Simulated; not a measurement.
# AlO2: biaxial strain in the a-b plane, part 3 of 4

How does AlO2 answer biaxial strain in the a-b plane between -4 and +4 %? At each strain the length and tilt of c and the atoms relax, within the symmetry that is left.

DFT PBEsol, scalar-relativistic, plane waves, PAW. Earlier steps stand in the parts before.

## Step 5: The cell strained by -4.0 %

File input.yaml:

```yaml
crystal:
  lattice:
    - [8.889997338, 0.0, 0.0]
    - [0.0, 2.7672728351, 0.0]
    - [0.0, 0.0, 4.9036731087]
  atoms:
    - { symbol: Al, position: [0.1622571096, 0.25, 0.9639826956] }
    - { symbol: Al, position: [0.8377428904, 0.75, 0.0360173044] }
    - { symbol: Al, position: [0.3377428904, 0.75, 0.4639826956] }
    - { symbol: Al, position: [0.6622571096, 0.25, 0.5360173044] }
    - { symbol: O, position: [0.7707035561, 0.25, 0.2293353801] }
    - { symbol: O, position: [0.2292964439, 0.75, 0.7706646199] }
    - { symbol: O, position: [0.7292964439, 0.75, 0.7293353801] }
    - { symbol: O, position: [0.2707035561, 0.25, 0.2706646199] }
    - { symbol: O, position: [0.9637382764, 0.25, 0.8468308632], spin: 0.9 }
    - { symbol: O, position: [0.0362617236, 0.75, 0.1531691368], spin: 0.9 }
    - { symbol: O, position: [0.5362617236, 0.75, 0.3468308632], spin: 0.9 }
    - { symbol: O, position: [0.4637382764, 0.25, 0.6531691368], spin: 0.9 }
basis:
  ecutwfc: 420
kpoints:
  mp_grid: { grid: [4, 12, 8] }
hamiltonian:
  xc: pbesol
scf:
  occupations: { method: gaussian, width: 0.1 }
output:
  forces: true
  stress: true
  eigenvalues: true
  populations: true
  write_density: true
  write_potential: true
  elf: true
  volumetric_format: npy
magnetization:
  spin_polarized: true
relax:
  adjacent_minimum: "off"
  f_tol: 0.008
  max_steps: 40
  cell: { stress_tol: 0.015, fix: [a, b, gamma] }
```

Started as:

```
> dft run input.yaml --threads 2 --pin off --max-ram 5120MiB --backend cpu --events-out ev --progress --plain --runs-dir out
```

Standard output:

```text
Warning: RAYON_NUM_THREADS=2 ignored (pool sized by the plan → 2); use --threads N
Engine: dft, x86_64-unknown-linux-gnu
Pseudopotentials: kind: paw
Pseudopotential: Al, paw, valence charge 3, recommended cutoff 420 eV (normal), Al.paw
Pseudopotential: O, paw, valence charge 6, recommended cutoff 420 eV (normal), O.paw
Functional definition: PBEsol
  exchange = pbesol_x
  correlation = pbesol_c
Crystal: 12 atoms, lattice volume = 120.635 Å³
Basis set: ecut = 420 eV, 2381 PW (Γ), exchange–correlation on 120×40×72 points (8 copies of the dense FFT grid, shifted against one another)
Bands: 44, of which v1, the nominal top of the filled ones, is band 30 counted from 1 (29 counted from 0)
Symmetry: 8 space group operations
Space group: Pnma (ITA 62), of the structure as read, at distance tolerance 4.9e-5 Å
Magnetic group: BNS 62.441 (UNI 539), of the structure as read, at distance tolerance 4.9e-5 Å
k-points: 105 of 384
Non-local potential: Al, projectors of the file, l = 0: 2, l = 1: 2, l = 2: 1
Non-local potential: O, projectors of the file, l = 0: 2, l = 1: 2, l = 2: 1
PAW form: soft (Blöchl's): semilocal exchange-correlation on the pseudo side does not see the compensation charge
PAW frozen core: Al, regenerated for the run's functional, and the local potential with it (the file was generated under x = pbe(κ = 0.804, μ = 0.2195149727645171), c = pbe(β = 0.06672455060314922))
PAW frozen core: O, regenerated for the run's functional, and the local potential with it (the file was generated under x = pbe(κ = 0.804, μ = 0.2195149727645171), c = pbe(β = 0.06672455060314922))
PAW one-centre angular grid: Al, 110 points (default); XC on 64 Gauss nodes
PAW one-centre angular grid: O, 110 points (default); XC on 64 Gauss nodes
Initial density: superposition of atomic densities (chi_scale 0.1, normalization cell, long waves kept (reshape's long-wave potential 0.03 eV rms))
Starting moments: Σ|m| = 3.6 μB on 4 of 12 sites
Initial wavefunctions: pseudopotential atomic-orbital guess
Functional: x = pbesol(κ = 0.804, μ = 0.12345679012345678), c = pbesol(β = 0.046)
SCF iter   1: F=—  HF=-6594.931350 eV  |F-HF|=—  |Δ(HF+E_count)|=         —  Δρ=6.90e-2 (↑6.08e-2 ↓6.90e-2)  dr2=1.70e1  dr2_m=7.76e-1  M=3.994 μB ∫|m|=4.057 μB  β_m=1.00  ethr=3.10e-3  ⟨swp⟩=7.2  Hψ=43936  notcnv=0  defer=89
preconditioner: auto → Resta (q_TF=auto, 2.428 Å⁻¹)  ε∞=3.2  [insulator: Δε(μ)=0.210 eV  Ē_g=17.535 eV  σ=0.100 eV  W_gap=0.84  n_scr=22 (ndim 8)  ℏωp=26.2 eV  f_vac=0.021  D(μ)=0.20/eV (n_scr^D=0)  ε∞_Penn≈3.2]
spin=Collinear: Resta preconditioning applied to the charge; magnetization (m = ρ↑ − ρ↓) channel mixes plain (no charge-response kernel on spin).
SCF iter   2: F=—  HF=-6591.233502 eV  |F-HF|=—  |Δ(HF+E_count)|=    3.70e0  Δρ=2.90e-2 (↑2.90e-2 ↓2.70e-2)  dr2=3.83e0  dr2_m=1.18e-2  M=4.000 μB ∫|m|=4.110 μB  β_m=1.00  ethr=3.10e-3  ⟨swp⟩=2.7  Hψ=18787  notcnv=0  defer=1668
SCF iter   3: F=—  HF=-6590.348354 eV  |F-HF|=—  |Δ(HF+E_count)|=   8.85e-1  Δρ=1.95e-2 (↑1.56e-2 ↓1.95e-2)  dr2=6.97e-1  dr2_m=3.48e-2  M=4.000 μB ∫|m|=4.125 μB  β_m=0.30  ethr=3.10e-3  ⟨swp⟩=2.6  Hψ=16173  notcnv=0  defer=1719
SCF iter   4: F=—  HF=-6590.324637 eV  |F-HF|=—  |Δ(HF+E_count)|=   2.37e-2  Δρ=1.06e-2 (↑1.06e-2 ↓8.88e-3)  dr2=4.94e-1  dr2_m=2.06e-3  M=4.000 μB ∫|m|=4.127 μB  β_m=1.00  ethr=1.16e-3  ⟨swp⟩=2.3  Hψ=15105  notcnv=0  defer=1704
SCF iter   5: F=—  HF=-6590.269214 eV  |F-HF|=—  |Δ(HF+E_count)|=   5.54e-2  Δρ=5.56e-3 (↑5.56e-3 ↓3.19e-3)  dr2=7.83e-2  dr2_m=4.20e-3  M=4.000 μB ∫|m|=4.134 μB  β_m=0.30  ethr=8.23e-4  ⟨swp⟩=2.3  Hψ=12089  notcnv=0  defer=1684
SCF iter   6: F=—  HF=-6590.280454 eV  |F-HF|=—  |Δ(HF+E_count)|=   1.12e-2  Δρ=4.27e-3 (↑2.18e-3 ↓4.27e-3)  dr2=1.14e-2  dr2_m=9.94e-3  M=4.000 μB ∫|m|=4.135 μB  β_m=0.30  ethr=1.30e-4  ⟨swp⟩=2.4  Hψ=13918  notcnv=0  defer=1682
SCF iter   7: F=—  HF=-6590.290382 eV  |F-HF|=—  |Δ(HF+E_count)|=   9.93e-3  Δρ=3.20e-3 (↑1.57e-3 ↓3.20e-3)  dr2=7.36e-3  dr2_m=5.37e-3  M=4.000 μB ∫|m|=4.137 μB  β_m=0.30  ethr=1.91e-5  ⟨swp⟩=1.0  Hψ=8313  notcnv=0  defer=1674
SCF iter   8: F=—  HF=-6590.295052 eV  |F-HF|=—  |Δ(HF+E_count)|=   4.67e-3  Δρ=1.45e-3 (↑1.45e-3 ↓1.02e-3)  dr2=3.41e-4  dr2_m=1.60e-3  M=4.000 μB ∫|m|=4.140 μB  β_m=1.00  ethr=1.23e-5  ⟨swp⟩=2.2  Hψ=11549  notcnv=0  defer=1674
SCF iter   9: F=—  HF=-6590.297517 eV  |F-HF|=—  |Δ(HF+E_count)|=   2.46e-3  Δρ=5.37e-4 (↑3.14e-4 ↓5.37e-4)  dr2=2.14e-4  dr2_m=1.63e-4  M=4.000 μB ∫|m|=4.144 μB  β_m=0.30  ethr=5.68e-7  ⟨swp⟩=2.0  Hψ=14249  notcnv=0  defer=1672
SCF iter  10: F=—  HF=-6590.298421 eV  |F-HF|=—  |Δ(HF+E_count)|=   9.05e-4  Δρ=2.85e-4 (↑2.85e-4 ↓2.14e-4)  dr2=1.85e-5  dr2_m=6.37e-5  M=4.000 μB ∫|m|=4.145 μB  β_m=0.30  ethr=3.56e-7  ⟨swp⟩=2.3  Hψ=12811  notcnv=0  defer=1671
Mixer restart at iter 10: flushing history
spin-set hold released at iteration 10 (site moments contracting): the magnetisation degrees of freedom join the quasi-Newton model from the next iteration; the mixer history was flushed
SCF iter  11: F=—  HF=-6590.298851 eV  |F-HF|=—  |Δ(HF+E_count)|=   4.30e-4  Δρ=2.27e-4 (↑2.09e-4 ↓2.27e-4)  dr2=7.05e-6  dr2_m=5.03e-5  M=4.000 μB ∫|m|=4.146 μB  β_m=0.65  ethr=3.08e-8  ⟨swp⟩=2.0  Hψ=13349  notcnv=0  defer=1670
SCF iter  12: F=—  HF=-6590.299324 eV  |F-HF|=—  |Δ(HF+E_count)|=   4.72e-4  Δρ=1.36e-4 (↑1.34e-4 ↓1.36e-4)  dr2=6.75e-5  dr2_m=2.04e-6  M=4.000 μB ∫|m|=4.148 μB  β_m=0.53  ethr=1.17e-8  ⟨swp⟩=3.0  Hψ=17596  notcnv=0  defer=1670
SCF iter  13: F=—  HF=-6590.299293 eV  |F-HF|=—  |Δ(HF+E_count)|=   3.04e-5  Δρ=4.75e-5 (↑3.45e-5 ↓4.75e-5)  dr2=1.09e-6  dr2_m=1.75e-6  M=4.000 μB ∫|m|=4.149 μB  β_m=0.77  ethr=1.17e-8  ⟨swp⟩=2.6  Hψ=15099  notcnv=0  defer=1669
SCF iter  14: F=—  HF=-6590.299295 eV  |F-HF|=—  |Δ(HF+E_count)|=   1.40e-6  Δρ=8.87e-6 (↑8.87e-6 ↓4.32e-6)  dr2=8.34e-8  dr2_m=3.40e-8  M=4.000 μB ∫|m|=4.149 μB  β_m=0.79  ethr=1.67e-10  ⟨swp⟩=16.8  Hψ=79096  notcnv=0
iter 15 did not close the SCF: its close was put off until two iterations running show no level that it waits for move by more than its bar (scf_convergence_deferred on its scf_iter line)
SCF iter  15: F=-6590.299295 eV  HF=-6590.299295 eV  |F-HF|=6.64e-9  |Δ(HF+E_count)|=   3.48e-8  Δρ=2.68e-6 (↑2.19e-6 ↓2.68e-6)  dr2=1.61e-8  dr2_m=5.83e-10  M=4.000 μB ∫|m|=4.149 μB  β_m=0.69  ethr=1.39e-10  ⟨swp⟩=8.1  Hψ=50764  notcnv=0
SCF iter  16: F=-6590.299295 eV  HF=-6590.299295 eV  |F-HF|=1.81e-9  |Δ(HF+E_count)|=   1.27e-9  Δρ=7.76e-7 (↑4.88e-7 ↓7.76e-7)  dr2=1.46e-9  dr2_m=2.32e-10  M=4.000 μB ∫|m|=4.149 μB  ethr=2.69e-11  ⟨swp⟩=5.5  Hψ=48623  notcnv=0
SCF 1 converged in 16 iterations: F = -6590.299295 eV  dr2 = 1.46e-9
relax step   1: F+E_penalty+E_count = -6590.29929470 eV  Δ(F+E_penalty+E_count) = +0.000e0 eV  max|allowed force component| = 3.004e-1 eV/Å  Δτ_max = 0.0000 Å  P = +11.886 GPa  Ω = 120.635 Å³  fix = [a, b, gamma]  reactions: a +13.253, b +17.252 GPa  (16 SCF iters, dr2 threshold 1.00e-7 eV, accepted)
[... from here on, the SCF cycles and remarks between the steps are left out ...]
relax step   2: F+E_penalty+E_count = -6590.32644801 eV  Δ(F+E_penalty+E_count) = -2.715e-2 eV  max|allowed force component| = 1.951e-1 eV/Å  Δτ_max = 0.0050 Å  P = +9.971 GPa  Ω = 121.661 Å³  energy of the carried Pulay correction = -5.488e-3 eV  fix = [a, b, gamma]  reactions: a +11.471, b +15.838 GPa  (7 SCF iters, dr2 threshold 1.20e-6 eV, accepted)
relax step   3: F+E_penalty+E_count = -6590.33887056 eV  Δ(F+E_penalty+E_count) = -1.242e-2 eV  max|allowed force component| = 8.541e-2 eV/Å  Δτ_max = 0.0127 Å  P = +7.720 GPa  Ω = 122.990 Å³  energy of the carried Pulay correction = -1.253e-2 eV  fix = [a, b, gamma]  reactions: a +9.185, b +14.044 GPa  (9 SCF iters, dr2 threshold 1.20e-6 eV, accepted)
relax step   4: F+E_penalty+E_count = -6590.33990763 eV  Δ(F+E_penalty+E_count) = -1.037e-3 eV  max|allowed force component| = 4.528e-2 eV/Å  Δτ_max = 0.0072 Å  P = +7.509 GPa  Ω = 123.150 Å³  energy of the carried Pulay correction = -1.337e-2 eV  fix = [a, b, gamma]  reactions: a +8.928, b +13.757 GPa  (6 SCF iters, dr2 threshold 4.56e-7 eV, accepted)
relax step   5: F+E_penalty+E_count = -6590.34217998 eV  Δ(F+E_penalty+E_count) = -2.272e-3 eV  max|allowed force component| = 3.640e-2 eV/Å  Δτ_max = 0.0285 Å  P = +7.468 GPa  Ω = 123.098 Å³  energy of the carried Pulay correction = -1.310e-2 eV  fix = [a, b, gamma]  reactions: a +8.967, b +13.602 GPa  (7 SCF iters, dr2 threshold 1.28e-7 eV, accepted)
relax step   6: F+E_penalty+E_count = -6590.34475081 eV  Δ(F+E_penalty+E_count) = -2.571e-3 eV  max|allowed force component| = 2.527e-2 eV/Å  Δτ_max = 0.0593 Å  P = +7.345 GPa  Ω = 123.255 Å³  energy of the carried Pulay correction = -1.392e-2 eV  fix = [a, b, gamma]  reactions: a +8.730, b +13.416 GPa  (8 SCF iters, dr2 threshold 8.28e-8 eV, accepted)
relax step   7: F+E_penalty+E_count = -6590.34849864 eV  Δ(F+E_penalty+E_count) = -3.748e-3 eV  max|allowed force component| = 9.201e-2 eV/Å  Δτ_max = 0.1002 Å  P = +6.632 GPa  Ω = 123.236 Å³  energy of the carried Pulay correction = -1.383e-2 eV  fix = [a, b, gamma]  reactions: a +7.772, b +12.617 GPa  (9 SCF iters, dr2 threshold 3.99e-8 eV, accepted)
relax step   8: F+E_penalty+E_count = -6590.35251247 eV  Δ(F+E_penalty+E_count) = -4.014e-3 eV  max|allowed force component| = 6.864e-2 eV/Å  Δτ_max = 0.0664 Å  P = +6.524 GPa  Ω = 123.312 Å³  energy of the carried Pulay correction = -1.422e-2 eV  fix = [a, b, gamma]  reactions: a +7.242, b +12.719 GPa  (9 SCF iters, dr2 threshold 6.05e-7 eV, accepted)
relax step   9: F+E_penalty+E_count = -6590.35555891 eV  Δ(F+E_penalty+E_count) = -3.046e-3 eV  max|allowed force component| = 8.973e-3 eV/Å  Δτ_max = 0.0304 Å  P = +6.633 GPa  Ω = 123.177 Å³  energy of the carried Pulay correction = -1.352e-2 eV  fix = [a, b, gamma]  reactions: a +7.094, b +12.812 GPa  (6 SCF iters, dr2 threshold 3.77e-7 eV, accepted)
relax step  10: F+E_penalty+E_count = -6590.35438888 eV  Δ(F+E_penalty+E_count) = +1.170e-3 eV  max|allowed force component| = 3.863e-2 eV/Å  Δτ_max = 0.0714 Å  P = +5.806 GPa  Ω = 123.168 Å³  energy of the carried Pulay correction = -1.347e-2 eV  fix = [a, b, gamma]  (10 SCF iters, rejected (line search))
relax step  11: F+E_penalty+E_count = -6590.35618695 eV  Δ(F+E_penalty+E_count) = -6.280e-4 eV  max|allowed force component| = 2.806e-3 eV/Å  Δτ_max = 0.0154 Å  P = +6.587 GPa  Ω = 123.105 Å³  energy of the carried Pulay correction = -1.313e-2 eV  fix = [a, b, gamma]  reactions: a +6.965, b +12.788 GPa  (14 SCF iters, accepted)
Step cancelled. What follows is not a result of the run: it is the report of the last solve that finished, which converged after 14 SCF iterations.
Magnetization: 4.0000 μB (32.0000 up, 28.0000 down)
Absolute magnetization: 4.1544 μB (∫|ρ↑−ρ↓|, with the PAW one-centre terms)
Spin contamination: 0.0135 ħ² per cell (⟨S²⟩ above its minimum at these occupations)
Per-site moments (μB) at R_I (Å): [(-0.002934855757801524, 0.7395633854910159), (-0.0029348557578014723, 0.739563385491016), (-0.002934855757801467, 0.739563385491016), (-0.0029348557578016197, 0.7395633854910157), (0.1046167685245097, 0.7395633854910157), (0.10461676852450966, 0.739563385491016), (0.10461676852450973, 0.739563385491016), (0.10461676852450973, 0.7395633854910159), (0.7841323876398091, 0.7841144111065401), (0.7841323876398089, 0.7841144111065403), (0.7841323876398092, 0.7841144111065406), (0.7841323876398089, 0.7841144111065403)]
Free energy (F): -6590.356187 eV
Harris-Foulkes:  -6590.356187 eV  (|F-HF|=9.09e-13)
Internal energy: -6590.355004 eV  (E = F + TS)
E sigma→0 (E₀):  -6590.355595 eV
Entropy (-TS):   -0.001183 eV (-0.099 meV/atom)
Fermi energy:    4.685718 eV
--- Per-component energies (eV) ---
  E_band       = -131.186174
  E_kinetic    = 1514.741630
  E_local      = -3246.492357  (includes V_loc(G=0)·N_el)
  E_nonlocal   = 428.728769
  E_hartree    = 1172.535410
  E_xc         = -744.939854
  E_vxc        = -870.323541  (∫ρ·V_xc dr)
  E_paw        = -3040.285078  (= ΣΔE_a)
  E_vpaw       = -302.931092  (= ΣTr[D̂ρ^β])
  E_aug_tail   = 0.019597  (compensation charges beyond the density's cutoff)
  E_ewald      = -2675.021980
  E_core_change = 0.358859  (= ΣΔE_core)
  E_smearing   = -0.001183  (= −TS)
  E_closure    = -0.000000  (closes the sum)
  Σ components = -6590.356187   (vs F -6590.356187, Δ=0.00e0)
--- Forces (eV/Å), atoms counted from 1 ---
  atom   1  Al    -0.00114278     0.00000000     0.00212342
  atom   2  Al     0.00114278     0.00000000    -0.00212342
  atom   3  Al     0.00114278     0.00000000     0.00212342
  atom   4  Al    -0.00114278     0.00000000    -0.00212342
  atom   5  O      0.00034328     0.00000000    -0.00195336
  atom   6  O     -0.00034328     0.00000000     0.00195336
  atom   7  O     -0.00034328     0.00000000    -0.00195336
  atom   8  O      0.00034328     0.00000000     0.00195336
  atom   9  O     -0.00053550     0.00000000     0.00280586
  atom  10  O      0.00053550    -0.00000000    -0.00280586
  atom  11  O      0.00053550     0.00000000     0.00280586
  atom  12  O     -0.00053550     0.00000000    -0.00280586
  max |Σ_I F_I| component: 4.34e-19 eV/Å
--- Stress (GPa, compression-positive) ---
        6.121282       0.000000       0.000000
        0.000000      11.943997       0.000000
        0.000000       0.000000      -0.834596
  P = ⅓ Tr σ = 5.7436 GPa (57.436 kbar)
--- Band table (eV; the first three rows and the last of 210) ---
  k-point 0 ↑: bands = ["-15.4508", "-15.1348", "-13.5836", "-12.8507", "-12.6582", "-12.3075", "-12.1583", "-12.0363", "-2.6728", "-1.5107", "-0.6123", "-0.4321", "-0.0922", "0.3672", "1.0856", "1.2410", "1.4084", "1.5103", "2.0835", "2.3185", "2.5348", "2.6793", "2.9739", "3.0429", "3.1424", "3.3999", "3.4393", "3.5270", "3.8146", "3.8314", "4.2859", "4.3022", "10.9250", "12.5571", "14.3449", "14.4621", "15.0094", "15.1725", "15.3880", "15.8906", "15.9450", "17.4433", "17.6289", "18.1208"]
[... 3 lines left out ...]
End of that report.
Error: SIGTERM received: cancelled by the caller after 11 completed ionic steps
```

It took 6.3 min on 2 threads of AMD EPYC 7R32 (Zen 2), shared host.

The run hit its time limit, so its numbers aren't used.

(Continued in part 4 of 4.)
